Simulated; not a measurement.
# C₂H₆Cl₂NSc: trial inputs and their diagnosis

4 inputs were typed for C₂H₆Cl₂NSc. Each is run as it stands; the log then has to tell whether the result can be used.

The runs use an electronic-structure code, Gaussian basis; the settings change from run to run.

### Step 1. The relaxed structure

The geometry comes from an earlier relaxation with PBE0-D4 in a triple-zeta def2 set; it is a stationary point, not always the lowest conformer.

12 atoms, charge 0, spin multiplicity 1.

Atoms are counted from 1 here; the program's logs count them from 0.

Bond lengths: C1–N2 1.446 Å, C1–H7 1.099 Å, C1–H8 1.099 Å, C1–H9 1.093 Å, N2–C3 1.446 Å, N2–Sc4 1.937 Å, C3–H10 1.093 Å, C3–H11 1.099 Å, C3–H12 1.099 Å, Sc4–Cl5 2.312 Å, Sc4–Cl6 2.312 Å. Angles: N2–C1–H7 111.3°, N2–C1–H8 111.3°, N2–C1–H9 110.9°, H7–C1–H8 107.4°, H7–C1–H9 107.8°, H8–C1–H9 107.8°, C1–N2–C3 112.5°, C1–N2–Sc4 123.7°, C3–N2–Sc4 123.8°, N2–C3–H10 111.0°, N2–C3–H11 111.3°, N2–C3–H12 111.3°, H10–C3–H11 107.8°, H10–C3–H12 107.8°, H11–C3–H12 107.4°, N2–Sc4–Cl5 116.6°, N2–Sc4–Cl6 116.6°, Cl5–Sc4–Cl6 126.8°.

### Step 2. Input 1

File in.yaml:

```yaml
crystal:
  periodic: [false, false, false]
  atoms:
    - {symbol: C, position_ang: [-0.615104, -0.785099, 1.075195]}
    - {symbol: N, position_ang: [-0.001642, -0.006098, -0.002206]}
    - {symbol: C, position_ang: [1.204896, -0.575053, -0.448609]}
    - {symbol: Sc, position_ang: [-0.794087, 1.574825, -0.735810]}
    - {symbol: Cl, position_ang: [0.399139, 2.602056, -2.450127]}
    - {symbol: Cl, position_ang: [-2.713703, 2.335602, 0.260166]}
    - {symbol: H, position_ang: [0.058737, -0.852478, 1.959818]}
    - {symbol: H, position_ang: [-0.757483, -1.746872, 0.738382]}
    - {symbol: H, position_ang: [-1.546306, -0.267168, 1.433070]}
    - {symbol: H, position_ang: [1.650839, 0.008516, -1.280789]}
    - {symbol: H, position_ang: [1.138532, -1.605059, -0.868375]}
    - {symbol: H, position_ang: [1.953874, -0.638670, 0.349553]}
basis:
  gaussian: {orbitals: aug-pcseg-2, fitting: {mean_field: cc-pVTZ-jkfit}}
hamiltonian: {xc: {name: PBEsol}}
```

The run is started by

```sh
dft run in.yaml --threads 4 --pin off --events-out ev --progress --plain --max-ram 11315MiB
```

The program printed:

```text
Functional definition: PBEsol
  name "PBEsol"
  cite "Perdew et al., Phys. Rev. Lett. 100, 136406 (2008) doi:10.1103/PhysRevLett.100.136406"
  cite "Perdew, Burke & Ernzerhof, Phys. Rev. Lett. 77, 3865 (1996) doi:10.1103/PhysRevLett.77.3865"
  parent pbesol
  exchange = pbesol_x
  correlation = pbesol_c
Error: <dir> the basis set cc-pVTZ-JKFIT has no functions for Sc
```

Wall time 0.15 s (4 threads of Intel Xeon at 2.70GHz, shared host).

Diagnosis: Refused before any calculation. The fitting set named has no entry for an element of this molecule. Cure: leave the fitting key out, or name a set that covers all elements and suits the basis. Its coordinates are also moved off the relaxed structure.

### Step 3. Input 2

File in.yaml:

```yaml
crystal:
  periodic: [true, true, true]
  atoms:
    - {symbol: C, position_ang: [-0.548303, -0.701489, 0.994850]}
    - {symbol: N, position_ang: [0.004070, -0.007764, 0.003367]}
    - {symbol: C, position_ang: [1.135025, -0.556197, -0.432271]}
    - {symbol: Sc, position_ang: [-0.694519, 1.489208, -0.666205]}
    - {symbol: Cl, position_ang: [0.372872, 2.410646, -2.258051]}
    - {symbol: Cl, position_ang: [-2.509317, 2.168114, 0.210413]}
    - {symbol: H, position_ang: [0.073796, -0.766670, 1.789026]}
    - {symbol: H, position_ang: [-0.768802, -1.644561, 0.705041]}
    - {symbol: H, position_ang: [-1.400704, -0.267509, 1.306048]}
    - {symbol: H, position_ang: [1.532564, -0.014410, -1.180741]}
    - {symbol: H, position_ang: [0.980228, -1.493668, -0.777407]}
    - {symbol: H, position_ang: [1.823109, -0.615693, 0.305941]}
basis:
  gaussian: {orbitals: def2-SVPD, nuclear_model: gaussian}
magnetization: {spin_polarized: true, initial_magnetization: 0}
hamiltonian: {xc: {name: wB97X-V}}
scf: {lower_state_search: full}
output: {forces: true}
```

Launched as before.

The program printed:

```text
Error: YAML parse error: error: line 2 column 3: crystal: missing field `lattice` (a structure is typed as `lattice` and `atoms`, a molecule's as `atoms` in Å alone, or read from a run's directory, `checkpoint`)
 --> <input>:2:3
  |
1 | crystal:
2 |   periodic: [true, true, true]
  |   ^ crystal: missing field `lattice` (a structure is typed as `lattice` and `atoms`, a molecule's as `atoms` in Å alone, or read from a run's directory, `checkpoint`)
3 |   atoms:
4 |     - {symbol: C, position_ang: [-0.548303, -0.701489, 0.994850]}
  |
```

Wall time 0.05 s (4 threads of Intel Xeon at 2.70GHz, shared host).

What is wrong: The program refused the input. The molecule is marked periodic without a cell. Its coordinates are also moved off the relaxed structure (shortest distance 1.01 Å, against 1.09 Å), and have to be restored too. To mend it, set periodic to false, or give a lattice.

### Step 4. Input 3

File in.yaml:

```yaml
crystal:
  periodic: [false, false, false]
  atoms:
    - {symbol: C, position_ang: [0.054424, 0.041561, 0.003659]}
    - {symbol: N, position_ang: [0.004424, -0.008439, 0.003659]}
    - {symbol: C, position_ang: [1.233723, -0.604562, -0.469860]}
    - {symbol: Sc, position_ang: [-0.754912, 1.618704, -0.724136]}
    - {symbol: Cl, position_ang: [0.405296, 2.620268, -2.454404]}
    - {symbol: Cl, position_ang: [-2.727519, 2.356646, 0.228710]}
    - {symbol: H, position_ang: [0.080213, -0.833337, 1.944593]}
    - {symbol: H, position_ang: [-0.835655, -1.787566, 0.766349]}
    - {symbol: H, position_ang: [-1.522505, -0.290770, 1.419617]}
    - {symbol: H, position_ang: [1.665831, -0.015663, -1.283415]}
    - {symbol: H, position_ang: [1.065465, -1.623552, -0.845007]}
    - {symbol: H, position_ang: [1.981640, -0.669231, 0.332544]}
basis:
  gaussian: {orbitals: STO-3G}
total_charge: 1
magnetization: {spin_polarized: true, initial_magnetization: 1}
hamiltonian: {xc: {name: SVWN5}}
accuracy: high
output: {forces: true}
```

Same command.

The program printed:

```text
Functional definition: SVWN5
  name "SVWN5"
  cite "Dirac, Proc. Camb. Phil. Soc. 26, 376 (1930) doi:10.1017/S0305004100016108"
  cite "Slater, Phys. Rev. 81, 385 (1951) doi:10.1103/PhysRev.81.385"
  cite "Vosko, Wilk & Nusair, Can. J. Phys. 58, 1200 (1980) doi:10.1139/p80-159"
  exchange = slater_x
  correlation = vwn5_c
1314 factors; integrals over basis functions are off by at most 3.8e-9 eV
mean field evaluation 1: about -42363.4846 eV, gradient 8.3e1 eV
mean field evaluation 2: about -42245.7769 eV, gradient 9.7e1 eV
mean field evaluation 4: about -42367.8411 eV, gradient 2.8e1 eV
mean field evaluation 8: about -42375.2861 eV, gradient 2.6e0 eV
mean field evaluation 16: about -42375.4050 eV, gradient 2.5e-1 eV
mean field evaluation 32: about -42375.4071 eV, gradient 2.3e-6 eV
mean field evaluation 64: about -42375.3104 eV, gradient 2.4e-1 eV
mean field -42375.40706287 eV, -1557.2674864779 hartree, gradient 8.5e-8 eV, S^2 0.875215; 6 other end points of the search recorded, 0 dependent functions left out
the calculation of the forces begins
reference -42375.40706683 eV, -1557.2674866234 hartree; 40, 39 occupied and 17, 18 virtual orbitals, 1314 factors
Total energy: -42375.40706683 eV, -1557.2674866234 hartree
Atom 0 at     0.054424     0.041561     0.003659 Å, force 80554.025349 80651.059183   -95.774424 eV/Å
Atom 1 at     0.004424    -0.008439     0.003659 Å, force -80591.460955 -80642.114595   103.560498 eV/Å
Atom 2 at     1.233723    -0.604562    -0.469860 Å, force    25.106691    -5.800492   -10.515234 eV/Å
Atom 3 at    -0.754912     1.618704    -0.724136 Å, force     9.672189    -5.158275     4.897480 eV/Å
Atom 4 at     0.405296     2.620268    -2.454404 Å, force    -0.383209    -0.736240     0.690657 eV/Å
Atom 5 at    -2.727519     2.356646     0.228710 Å, force     0.684458    -0.347017    -0.337651 eV/Å
Atom 6 at     0.080213    -0.833337     1.944593 Å, force    -0.203966    -0.295366    -1.532352 eV/Å
Atom 7 at    -0.835655    -1.787566     0.766349 Å, force     0.394414     3.689459     1.344381 eV/Å
Atom 8 at    -1.522505    -0.290770     1.419617 Å, force     0.790798    -0.882135    -2.302765 eV/Å
Atom 9 at     1.665831    -0.015663    -1.283415 Å, force     1.608296    -0.456892    -0.236947 eV/Å
Atom 10 at     1.065465    -1.623552    -0.845007 Å, force    -0.597860     0.522026     0.328043 eV/Å
Atom 11 at     1.981640    -0.669231     0.332544 Å, force     0.363796     0.520344    -0.121686 eV/Å
Dipole moment:     0.272230    -1.707579     0.656036 e Å
```

It took 8 s on 4 threads of Intel Xeon at 2.70GHz, shared host; peak memory 0.26 GiB.

What is wrong: It ended without an error, which proves nothing about the input. One atom was put on top of another. The shortest distance is 0.07 Å (C1–N2), against 1.09 Å in the relaxed molecule. It also asks for charge 1 and multiplicity 2, another species or state than the molecule above. Its energy is no property of the relaxed molecule. Fix: restore the atom's position, and set charge and spin to those of the species named.

### Step 5. Input 4

File in.yaml:

```yaml
crystal:
  periodic: [true, true, true]
  atoms:
    - {symbol: C, position_ang: [-0.595982, -0.762488, 1.081359]}
    - {symbol: N, position_ang: [0.004424, -0.008439, 0.003659]}
    - {symbol: C, position_ang: [1.233723, -0.604562, -0.469860]}
    - {symbol: Sc, position_ang: [-0.754912, 1.618704, -0.724136]}
    - {symbol: Cl, position_ang: [0.405296, 2.620268, -2.454404]}
    - {symbol: Cl, position_ang: [-2.727519, 2.356646, 0.228710]}
    - {symbol: H, position_ang: [0.080213, -0.833337, 1.944593]}
    - {symbol: H, position_ang: [-0.835655, -1.787566, 0.766349]}
    - {symbol: H, position_ang: [-1.522505, -0.290770, 1.419617]}
    - {symbol: H, position_ang: [1.665831, -0.015663, -1.283415]}
    - {symbol: H, position_ang: [1.065465, -1.623552, -0.845007]}
    - {symbol: H, position_ang: [1.981640, -0.669231, 0.332544]}
basis:
  gaussian: {orbitals: ANO-RCC-VTZP}
hamiltonian: {xc: {name: HF}, pseudopotentials: {relativity: scalar}}
scf: {lower_state_search: full}
output: {forces: true}
```

The command is unchanged.

The program printed:

```text
Error: YAML parse error: error: line 2 column 3: crystal: missing field `lattice` (a structure is typed as `lattice` and `atoms`, a molecule's as `atoms` in Å alone, or read from a run's directory, `checkpoint`)
 --> <input>:2:3
  |
1 | crystal:
2 |   periodic: [true, true, true]
  |   ^ crystal: missing field `lattice` (a structure is typed as `lattice` and `atoms`, a molecule's as `atoms` in Å alone, or read from a run's directory, `checkpoint`)
3 |   atoms:
4 |     - {symbol: C, position_ang: [-0.595982, -0.762488, 1.081359]}
  |
```

Wall time 0.05 s (4 threads of Intel Xeon at 2.70GHz, shared host).

**Diagnosis.** The program refused the input. The molecule is marked periodic without a cell. To mend it, set periodic to false, or give a lattice.

### Step 6. How the tries ended

| input | level | ended | cause | time |
| --- | --- | --- | --- | --- |
| 1 | PBEsol/aug-pcseg-2 | refused | the fitting set named has no entry for an element of this molecule | 0.15 s |
| 2 | wB97X-V/def2-SVPD | refused | the molecule is marked periodic without a cell | 0.05 s |
| 3 | SVWN5/STO-3G | converged | one atom was put on top of another | 8 s |
| 4 | HF/ANO-RCC-VTZP | refused | the molecule is marked periodic without a cell | 0.05 s |

3 refused, 1 converged. A refusal costs next to no computing time. The dangerous case is the input that converges on a wrong geometry, charge, spin, basis or grid: often only a look at the input shows it.
